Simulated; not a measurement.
**La (Lanthanum) (101): surface energy and levels**

Aim: for La (Lanthanum), cut the (101) surface, relax it and get its surface energy and levels.

Program: an electronic-structure code. Level of theory: DFT LDA, scalar-relativistic, plane waves, PAW. These are calculated values, not measurements.

2 further runs of the same task are left out: 2 set aside as unsound or not needed.

### Step 1. Starting point

Symmetry: P6_3/mmc, No. 194, hexagonal system. Conventional cell: a = 3.557 Å, b = 3.557 Å, c = 5.950 Å, α = 90.00°, β = 90.00°, γ = 120.00°. La (site symmetry -6m2) has 12 La at 3.56 to 3.61 Å as nearest neighbours.

As a file:

```
La
1.0
     3.55710    0.00000    0.00000
    -1.77855    3.08054    0.00000
     0.00000    0.00000    5.94977
La
2
Direct
  0.33333 0.66667 0.25000
  0.66667 0.33333 0.75000
```

It is the result of an earlier relaxation at this level (volume 32.60 Å³/atom; gap on the mesh: none (metal)).

### Step 2. Bulk reference on the slab's mesh

The input, input.yaml:

```yaml
crystal:
  lattice:
    - [3.5571036193, 0.0, 0.0]
    - [-1.7785518096, 6.6999617821, 0.0]
    - [1.7785518096, 1.4163871269, 2.7356145791]
  atoms:
    - { symbol: La, position: [0.0833333333, 0.75, 0.5833333333] }
    - { symbol: La, position: [0.9166666667, 0.25, 0.4166666667] }
basis:
  ecutwfc: 420
kpoints:
  mp_grid: { grid: [10, 5, 13] }
hamiltonian:
  xc: lda
scf:
  occupations: { method: gaussian, width: 0.1 }
output:
  forces: true
  stress: true
  eigenvalues: true
```

Command:

```
$ dft run input.yaml --threads 1 --pin off --max-ram 2560MiB --backend cpu --events-out ev --progress --plain --runs-dir out
```

Output:

```text
Warning: crystal.symmetry: narrowed to the stabiliser of the k-point mesh — unitary ops 24 → 2; excluded 22 operations that carry a point of the 10×5×13 mesh (shift [0, 0, 0]) off the mesh (the run samples exactly the mesh kpoints.mp_grid names, as under crystal.symmetry.detect: false, and its converged state has the mesh's symmetry, not the crystal's; ε∞, the Born charges and the force constants of a linear response (`dielectric:` by the response, `phonons.method: dfpt`) are averaged over those of the crystal's operations that the state keeps within a tolerance, where `mesh_tensors`, `unaveraged_element` or `gamma_mean_max_change_ev_ang2` stands beside them; a row that `dielectric.field_direction` solves alone is averaged likewise, with nothing beside; a Γ-centred mesh of equal divisions is mapped onto itself by every operation and keeps the whole group, as does a half-shifted one under kpoints.further_shifts: images)
Warning: RAYON_NUM_THREADS=1 ignored (pool sized by the plan → 1); use --threads N
Engine: dft, aarch64-unknown-linux-gnu
Pseudopotentials: kind: paw
Pseudopotential: La, paw, valence charge 11, recommended cutoff 420 eV (normal), La.paw
Functional definition: SPW92
  exchange = slater_x
  correlation = pw_c
Crystal: 2 atoms, lattice volume = 65.196 Å³
Basis set: ecut = 420 eV, 1285 PW (Γ)
Bands: 15, of which v1, the nominal top of the filled ones, is band 11 counted from 1 (10 counted from 0)
Symmetry: 2 space group operations
k-points: 326 of 650
Non-local potential: La, projectors of the file, l = 0: 3, l = 1: 2, l = 2: 2, l = 3: 3
PAW form: soft (Blöchl's): semilocal exchange-correlation on the pseudo side does not see the compensation charge
PAW frozen core: La, regenerated for the run's functional, and the local potential with it (the file was generated under x = pbe(κ = 0.804, μ = 0.2195149727645171), c = pbe(β = 0.06672455060314922))
PAW one-centre angular grid: La, 590 points (default); XC on 64 Gauss nodes
Initial density: superposition of atomic densities (neutral atoms: chi_scale 0, normalization atom), corrected by the library's trained network
Initial wavefunctions: pseudopotential atomic-orbital guess
Functional: x = slater, c = lda
SCF iter   1: F=—  HF=-12152.231953 eV  |F-HF|=—  |Δ(HF+E_count)|=         —  Δρ=4.70e-3  dr2=8.83e-3  ethr=1.77e-3  ⟨swp⟩=5.1  Hψ=25846  notcnv=0
preconditioner: auto → Kerker (q_TF=auto, 2.276 Å⁻¹)  [metal: Δε(μ)=0.004 eV  Ē_g=12.185 eV  σ=0.100 eV  W_gap=0.02  n_scr=10 (ndim 8)  ℏωp=19.5 eV  f_vac=0.000  D(μ)=3.47/eV (n_scr^D=34)]
SCF iter   2: F=—  HF=-12152.229061 eV  |F-HF|=—  |Δ(HF+E_count)|=   2.89e-3  Δρ=2.42e-3  dr2=2.40e-3  ethr=4.01e-5  ⟨swp⟩=2.8  Hψ=12841  notcnv=0  defer=12
SCF iter   3: F=—  HF=-12152.229034 eV  |F-HF|=—  |Δ(HF+E_count)|=   2.73e-5  Δρ=5.06e-4  dr2=1.75e-4  ethr=1.09e-5  ⟨swp⟩=2.7  Hψ=7543  notcnv=0  defer=13
SCF iter   4: F=—  HF=-12152.229038 eV  |F-HF|=—  |Δ(HF+E_count)|=   4.29e-6  Δρ=8.64e-5  dr2=3.92e-6  ethr=7.95e-7  ⟨swp⟩=1.1  Hψ=4928  notcnv=0  defer=13
SCF iter   5: F=—  HF=-12152.229038 eV  |F-HF|=—  |Δ(HF+E_count)|=   2.97e-7  Δρ=1.33e-5  dr2=1.11e-7  ethr=1.78e-8  ⟨swp⟩=2.1  Hψ=8327  notcnv=0  defer=13
SCF iter   6: F=-12152.229038 eV  HF=-12152.229038 eV  |F-HF|=3.11e-10  |Δ(HF+E_count)|=   6.29e-9  Δρ=2.05e-6  dr2=2.40e-9  ethr=4.55e-10  ⟨swp⟩=8.3  Hψ=25920  notcnv=0
SCF 1 converged in 6 iterations: F = -12152.229038 eV  dr2 = 2.40e-9
SCF converged after 6 iterations
Free energy (F): -12152.229038 eV
Harris-Foulkes:  -12152.229038 eV  (|F-HF|=3.11e-10)
Internal energy: -12152.211947 eV  (E = F + TS)
E sigma→0 (E₀):  -12152.220492 eV
Entropy (-TS):   -0.017091 eV (-8.545 meV/atom)
Fermi energy:    12.511191 eV
--- Per-component energies (eV) ---
  E_band       = -54.411525
  E_kinetic    = 390.737243
  E_local      = -587.978642  (includes V_loc(G=0)·N_el)
  E_nonlocal   = 197.545306
  E_hartree    = 187.714067
  E_xc         = -278.581528
  E_vxc        = -297.310347  (∫ρ·V_xc dr)
  E_paw        = -10487.113322  (= ΣΔE_a)
  E_vpaw       = -132.832573  (= ΣTr[D̂ρ^β])
  E_aug_tail   = -0.000000  (compensation charges beyond the density's cutoff)
  E_ewald      = -1575.180503
  E_core_change = 0.645433  (= ΣΔE_core)
  E_smearing   = -0.017091  (= −TS)
  E_closure    = 0.000000  (closes the sum)
  Σ components = -12152.229038   (vs F -12152.229038, Δ=0.00e0)
--- Forces (eV/Å), atoms counted from 1 ---
  atom   1  La     0.00355483     0.00533711    -0.00053748
  atom   2  La    -0.00355483    -0.00533711     0.00053748
  max |Σ_I F_I| component: 0.00e0 eV/Å
--- Stress (GPa, compression-positive) ---
        0.094223       0.006616       0.074376
        0.006616      -0.211885       0.159829
        0.074376       0.159829       0.080691
  P = ⅓ Tr σ = -0.0123 GPa (-0.123 kbar)
--- Band table (eV; the first three rows and the last of 326) ---
  k-point 0: bands = ["-20.2322", "-19.9360", "-4.7754", "-3.0101", "-3.0081", "-2.8488", "-2.7840", "-2.7820", "9.4376", "10.6528", "13.4530", "13.9755", "13.9760", "14.0417", "14.1001"]
  k-point 1: bands = ["-20.2117", "-19.9310", "-4.7170", "-3.1131", "-3.0380", "-2.9298", "-2.8575", "-2.8016", "9.6850", "10.8540", "13.1918", "13.7796", "13.8169", "14.0347", "14.1387"]
  k-point 2: bands = ["-20.1543", "-19.9167", "-4.5594", "-3.3887", "-3.2547", "-3.1093", "-2.9409", "-2.8574", "10.3147", "11.3365", "12.8394", "13.1809", "13.3693", "13.9821", "14.1586"]
  k-point 325: bands = ["-19.8983", "-19.8005", "-4.6483", "-4.3493", "-3.9046", "-3.5409", "-3.2838", "-3.1357", "10.8319", "11.1117", "11.4913", "13.5638", "13.8061", "14.0086", "14.3388"]
```

Wall time 21 s (1 thread of Arm Neoverse V1, shared host); peak memory 0.53 GiB.

Bulk reference and slab share their plane, in-plane mesh and smearing. Its energy with the smearing taken to zero: -6076.1102 eV/atom.

### Step 3. The (101) slab

Planes are indexed in the bulk's conventional cell (P6_3/mmc (No. 194)), a = 3.557 Å, b = 3.557 Å, c = 5.950 Å, α = 90.00°, β = 90.00°, γ = 120.00°.

Cut from the relaxed bulk: a (101) slab, 11.4 Å thick as cut, with 15 Å of vacuum; its outer planes are La (top) and La (bottom).

The slab as cut. Its planes from the bottom up:

```tsv
plane	atoms per cell	height over the lowest (Å)
1	La	0.00
2	La	0.46
3	La	2.74
4	La	3.19
5	La	5.47
6	La	5.93
7	La	8.21
8	La	8.66
9	La	10.94
10	La	11.40
```

### Step 4. The slab as cut, atoms at the bulk's places

A dipole layer in the vacuum cancels the field that periodic copies would set up if the slab's two faces differ.

The input, input.yaml:

```yaml
crystal:
  lattice:
    - [3.5571036193, 0.0, 0.0]
    - [-1.7785518096, 6.6999617821, 0.0]
    - [0.0, 0.0, 26.3983940797]
  atoms:
    - { symbol: La, position: [0.7747432743, 0.5494865486, 0.2841081915] }
    - { symbol: La, position: [0.0423601301, 0.0847202602, 0.3013795362] }
    - { symbol: La, position: [0.3804444091, 0.7608888182, 0.3877362596] }
    - { symbol: La, position: [0.6480612649, 0.2961225298, 0.4050076043] }
    - { symbol: La, position: [0.9861455439, 0.9722910878, 0.4913643277] }
    - { symbol: La, position: [0.2537623997, 0.5075247994, 0.5086356723] }
    - { symbol: La, position: [0.5918466787, 0.1836933573, 0.5949923957] }
    - { symbol: La, position: [0.8594635345, 0.7189270689, 0.6122637404] }
    - { symbol: La, position: [0.1975478135, 0.3950956269, 0.6986204638] }
    - { symbol: La, position: [0.4651646693, 0.9303293385, 0.7158918085] }
basis:
  ecutwfc: 420
kpoints:
  mp_grid: { grid: [10, 5, 1] }
hamiltonian:
  xc: lda
scf:
  occupations: { method: gaussian, width: 0.1 }
output:
  forces: true
  stress: true
  eigenvalues: true
efield:
  axis: 3
  dipole_correction: true
```

Command:

```
$ dft run input.yaml --threads 1 --pin off --max-ram 2560MiB --backend cpu --events-out ev --progress --plain --runs-dir out
```

Output:

```text
Warning: crystal.symmetry: narrowed to the stabiliser of the k-point mesh — unitary ops 2 → 1; excluded 1 operation that carries a point of the 10×5×1 mesh (shift [0, 0, 0]) off the mesh (the run samples exactly the mesh kpoints.mp_grid names, as under crystal.symmetry.detect: false, and its converged state has the mesh's symmetry, not the crystal's; ε∞, the Born charges and the force constants of a linear response (`dielectric:` by the response, `phonons.method: dfpt`) are averaged over those of the crystal's operations that the state keeps within a tolerance, where `mesh_tensors`, `unaveraged_element` or `gamma_mean_max_change_ev_ang2` stands beside them; a row that `dielectric.field_direction` solves alone is averaged likewise, with nothing beside; a Γ-centred mesh of equal divisions is mapped onto itself by every operation and keeps the whole group, as does a half-shifted one under kpoints.further_shifts: images)
Warning: RAYON_NUM_THREADS=1 ignored (pool sized by the plan → 1); use --threads N
[... 6 set-up lines as earlier in the session ...]
Crystal: 10 atoms, lattice volume = 629.139 Å³
Basis set: ecut = 420 eV, 12307 PW (Γ)
Bands: 66, of which v1, the nominal top of the filled ones, is band 55 counted from 1 (54 counted from 0)
Symmetry: 1 space group operations
k-points: 26 of 50 (time reversal used)
[... 7 set-up lines as earlier in the session ...]
SCF iter   1: F=—  HF=-60758.488111 eV  |F-HF|=—  |Δ(HF+E_count)|=         —  Δρ=4.68e-3  dr2=5.56e-1  ethr=1.77e-3  p=-0.000 e·Å  D=-1.82e-14 V/Å  ΔV_dip=0.00 eV  dr2_dipole=1.31e-6  V_vac-E_F(+/−)=3.29/3.29 eV  ⟨swp⟩=7.2  Hψ=9374  notcnv=0
efield: sawtooth ramp at fractional position 0.9500 (placed from the atoms, in the widest stretch of the axis that holds none; the zero of the levels goes with the place), width 0.1000; the density the first Hamiltonian is built on has a dipole p = -0.000 e·Å; the dipole correction subtracts the counter field D = -1.82e-14 V/Å, which shifts the + side's vacuum level by +0.00 eV against the − side's; the planar-averaged density in the ramp window peaks in size at 8.9e-5 e/Å³
preconditioner: auto → LDOS  [metal: Δε(μ)=0.018 eV  Ē_g=11.748 eV  σ=0.100 eV  W_gap=0.10  n_scr=88 (ndim 8)  ℏωp=14.0 eV  f_vac=0.402  D(μ)=17.35/eV (n_scr^D=118)  β→1.0]
SCF iter   2: F=—  HF=-60758.459686 eV  |F-HF|=—  |Δ(HF+E_count)|=   2.84e-2  Δρ=2.08e-3  dr2=4.83e-2  ethr=5.06e-4  p=0.000 e·Å  D=2.81e-5 V/Å  ΔV_dip=-0.00 eV  dr2_dipole=4.86e-6  V_vac-E_F(+/−)=3.23/3.23 eV  ⟨swp⟩=5.7  Hψ=3519  notcnv=0  defer=45
SCF iter   3: F=—  HF=-60758.451928 eV  |F-HF|=—  |Δ(HF+E_count)|=   7.76e-3  Δρ=7.39e-4  dr2=9.05e-3  ethr=4.39e-5  p=0.000 e·Å  D=7.70e-6 V/Å  ΔV_dip=-0.00 eV  dr2_dipole=1.29e-7  V_vac-E_F(+/−)=3.25/3.25 eV  ⟨swp⟩=3.2  Hψ=3340  notcnv=0  defer=45
SCF iter   4: F=—  HF=-60758.450727 eV  |F-HF|=—  |Δ(HF+E_count)|=   1.20e-3  Δρ=2.07e-4  dr2=7.78e-4  ethr=8.23e-6  p=0.000 e·Å  D=4.06e-6 V/Å  ΔV_dip=-0.00 eV  dr2_dipole=4.18e-8  V_vac-E_F(+/−)=3.23/3.23 eV  ⟨swp⟩=2.1  Hψ=2735  notcnv=0  defer=45
SCF iter   5: F=—  HF=-60758.450664 eV  |F-HF|=—  |Δ(HF+E_count)|=   6.24e-5  Δρ=6.67e-5  dr2=1.10e-4  ethr=7.07e-7  p=0.000 e·Å  D=1.60e-6 V/Å  ΔV_dip=-0.00 eV  dr2_dipole=1.64e-10  V_vac-E_F(+/−)=3.22/3.22 eV  ⟨swp⟩=2.5  Hψ=3040  notcnv=0  defer=45
SCF iter   6: F=—  HF=-60758.450660 eV  |F-HF|=—  |Δ(HF+E_count)|=   4.21e-6  Δρ=2.07e-5  dr2=1.08e-5  ethr=1.00e-7  p=0.000 e·Å  D=8.34e-7 V/Å  ΔV_dip=-0.00 eV  dr2_dipole=6.75e-9  V_vac-E_F(+/−)=3.21/3.21 eV  ⟨swp⟩=3.0  Hψ=2826  notcnv=0  defer=45
SCF iter   7: F=—  HF=-60758.450645 eV  |F-HF|=—  |Δ(HF+E_count)|=   1.52e-5  Δρ=9.51e-6  dr2=2.44e-6  ethr=9.84e-9  p=0.000 e·Å  D=5.37e-7 V/Å  ΔV_dip=-0.00 eV  dr2_dipole=8.05e-11  V_vac-E_F(+/−)=3.21/3.21 eV  ⟨swp⟩=3.0  Hψ=3313  notcnv=0  defer=45
SCF iter   8: F=—  HF=-60758.450645 eV  |F-HF|=—  |Δ(HF+E_count)|=   1.52e-7  Δρ=3.35e-6  dr2=1.92e-7  ethr=2.21e-9  p=0.000 e·Å  D=3.08e-7 V/Å  ΔV_dip=-0.00 eV  dr2_dipole=1.49e-11  V_vac-E_F(+/−)=3.20/3.20 eV  ⟨swp⟩=2.7  Hψ=3002  notcnv=0  defer=45
SCF iter   9: F=-60758.450645 eV  HF=-60758.450645 eV  |F-HF|=2.31e-8  |Δ(HF+E_count)|=   2.27e-8  Δρ=1.34e-6  dr2=3.56e-8  ethr=9.09e-11  p=0.000 e·Å  D=2.35e-7 V/Å  ΔV_dip=-0.00 eV  dr2_dipole=1.62e-11  V_vac-E_F(+/−)=3.20/3.20 eV  ⟨swp⟩=22.2  Hψ=10096  notcnv=0
WARN: efield: at this solve's end the planar-averaged density reaches 1.82e-5 e/Å³ inside the ramp window [0.9121, 0.0879] (bound 1e-5 e/Å³); the window's nearer edge stands 5.18 Å from this solve's nearest atom along the axis. Its work functions, free energy, forces, stress, dipole, levels and responses can be off, and this figure does not tell by how much. A short vacuum, a low `basis.ecutwfc` or `basis.ecutrho_ratio` and negative occupations (`scf.occupations.method`) can put density there. See the manual's quickstart, § The vacuum guard
SCF 1 converged in 9 iterations: F = -60758.450645 eV  dr2 = 3.56e-8
SCF converged after 9 iterations
Free energy (F): -60758.450645 eV
Harris-Foulkes:  -60758.450645 eV  (|F-HF|=2.31e-8)
Internal energy: -60758.362602 eV  (E = F + TS)
E sigma→0 (E₀):  -60758.406624 eV
Entropy (-TS):   -0.088043 eV (-8.804 meV/atom)
Fermi energy:    5.060471 eV
Dipole field:    D = -0.000003 V/Å  (p = -0.000010 e·Å, saw-weighted, corrected)
Work function:   Φ+ = 3.2044 eV   Φ− = 3.2043 eV
Levels:          The Fermi level and band energies are counted from a zero that moves with the ramp; work functions are not
Vacuum region:   at the solve's end the planar-averaged density reaches 1.82e-5 e/Å³ inside the ramp window [0.9121, 0.0879] (bound 1e-5 e/Å³)
--- Per-component energies (eV) ---
  E_band       = -1100.329893
  E_kinetic    = 1944.692341
  E_local      = -50952.146936  (includes V_loc(G=0)·N_el)
  E_nonlocal   = 987.790362
  E_hartree    = 24531.078010
  E_xc         = -1386.610214
  E_vxc        = -1478.334636  (∫ρ·V_xc dr)
  E_paw        = -52435.540259  (= ΣΔE_a)
  E_vpaw       = -664.477785  (= ΣTr[D̂ρ^β])
  E_aug_tail   = -0.000002  (compensation charges beyond the density's cutoff)
  E_efield     = 0.000000  (sawtooth field / dipole correction)
  E_vefield    = 0.000000  (∫n·V_field dr)
  E_ewald      = 16549.146932
  E_core_change = 3.227163  (= ΣΔE_core)
  E_smearing   = -0.088043  (= −TS)
  E_closure    = 0.000000  (closes the sum)
  Σ components = -60758.450645   (vs F -60758.450645, Δ=0.00e0)
--- Forces (eV/Å), atoms counted from 1 ---
  atom   1  La    -0.00135655    -0.04605901     0.26438775
  atom   2  La     0.00117654    -0.00002819     0.16805457
  atom   3  La    -0.01014180    -0.00657081    -0.24303675
  atom   4  La     0.00753126     0.04104519    -0.14942681
  atom   5  La    -0.02012369     0.04750849    -0.07537968
  atom   6  La     0.02012193    -0.04750748     0.07538874
  atom   7  La    -0.00752763    -0.04105060     0.14942436
  atom   8  La     0.01014385     0.00657797     0.24302360
  atom   9  La    -0.00118911     0.00001561    -0.16805307
  atom  10  La     0.00136476     0.04607835    -0.26439134
  max |Σ_I F_I| component: 9.51e-6 eV/Å
--- Stress (GPa, compression-positive) ---
       -0.560660       0.004828       0.008842
        0.004828      -0.887024       0.085774
        0.008842       0.085774      -0.648153
  P = ⅓ Tr σ = -0.6986 GPa (-6.986 kbar)
--- Band table (eV; the first three rows and the last of 26) ---
  k-point 0: bands = ["-27.9785", "-27.9778", "-27.7445", "-27.7419", "-27.6127", "-27.4158", "-27.3836", "-27.3214", "-27.2711", "-27.2611", "-12.2695", "-12.2160", "-12.1497", "-12.1410", "-11.9995", "-11.9692", "-11.9418", "-11.5728", "-11.4187", "-11.2848", "-11.0274", "-11.0269", "-11.0115", "-10.9805", "-10.9013", "-10.8930", "-10.8597", "-10.8533", "-10.8452", "-10.6912", "-10.6671", "-10.6648", "-10.5800", "-10.4948", "-10.4821", "-10.4383", "-10.4208", "-10.3442", "-10.3189", "-10.2624", "2.1962", "2.7265", "3.2052", "3.2670", "3.2793", "3.4122", "3.4491", "3.8009", "3.9132", "4.1342", "4.4501", "4.4533", "4.6445", "4.7691", "5.0742", "5.2546", "5.3504", "5.4073", "5.4582", "5.6928", "5.7792", "6.0281", "6.0361", "6.0573", "6.2517", "6.3398"]
  k-point 1: bands = ["-27.9698", "-27.9693", "-27.7527", "-27.7509", "-27.5954", "-27.4173", "-27.4014", "-27.3224", "-27.2758", "-27.2564", "-12.2120", "-12.1551", "-12.0982", "-12.0325", "-11.9891", "-11.9001", "-11.8235", "-11.5876", "-11.5118", "-11.3122", "-11.1289", "-11.0519", "-11.0506", "-11.0472", "-11.0336", "-10.8734", "-10.8486", "-10.8311", "-10.7831", "-10.7488", "-10.7068", "-10.5819", "-10.5653", "-10.5563", "-10.5252", "-10.4431", "-10.4216", "-10.3810", "-10.3515", "-10.2771", "2.4599", "2.9489", "3.1391", "3.3793", "3.4410", "3.4927", "3.6052", "3.6681", "3.9104", "4.0783", "4.5543", "4.6600", "4.7680", "4.8568", "4.9693", "5.2191", "5.3912", "5.4000", "5.4687", "5.6379", "5.7884", "5.9537", "6.0162", "6.1114", "6.1915", "6.2295"]
  k-point 2: bands = ["-27.9540", "-27.9538", "-27.7681", "-27.7672", "-27.5468", "-27.4792", "-27.3771", "-27.3387", "-27.2768", "-27.2543", "-12.1417", "-12.0187", "-11.9061", "-11.8805", "-11.8353", "-11.7778", "-11.7044", "-11.6366", "-11.5044", "-11.4256", "-11.3821", "-11.2832", "-11.1508", "-11.0799", "-11.0737", "-10.9365", "-10.8751", "-10.8516", "-10.8046", "-10.7612", "-10.7190", "-10.6409", "-10.5625", "-10.5467", "-10.5002", "-10.4969", "-10.4171", "-10.3990", "-10.3651", "-10.3164", "3.1016", "3.2758", "3.3774", "3.4217", "3.5686", "3.5903", "3.7195", "3.8574", "3.9650", "4.0083", "4.1633", "4.6278", "4.8439", "4.9678", "5.1119", "5.2263", "5.2858", "5.4107", "5.5334", "5.6761", "5.7154", "5.9600", "6.0518", "6.0786", "6.1338", "6.1992"]
  k-point 25: bands = ["-27.8308", "-27.8308", "-27.6400", "-27.6400", "-27.3640", "-27.3166", "-27.2629", "-27.2619", "-27.1950", "-27.1937", "-12.2823", "-12.2552", "-12.1915", "-12.1799", "-12.1009", "-12.0306", "-12.0242", "-11.9334", "-11.9037", "-11.8355", "-11.5681", "-11.5493", "-11.4594", "-11.3788", "-11.3289", "-11.2805", "-11.1921", "-11.1270", "-11.0949", "-11.0239", "-11.0174", "-10.9515", "-10.9040", "-10.8751", "-10.7471", "-10.7381", "-10.6916", "-10.6729", "-10.6139", "-10.5909", "3.1937", "3.4215", "3.4575", "3.5006", "3.6611", "3.7638", "3.8665", "4.0156", "4.1899", "4.2522", "4.4150", "4.6175", "4.6439", "4.6954", "4.7935", "4.9948", "5.0766", "5.1633", "5.4827", "5.5940", "5.7494", "5.8936", "6.0585", "6.1437", "6.1883", "6.2398"]
```

Run time: 2.9 min. Hardware: 1 thread of Arm Neoverse V1, shared host; peak memory 1 GiB.

Read from this run: work function 3.20 eV.

[end of part 1 of 2]
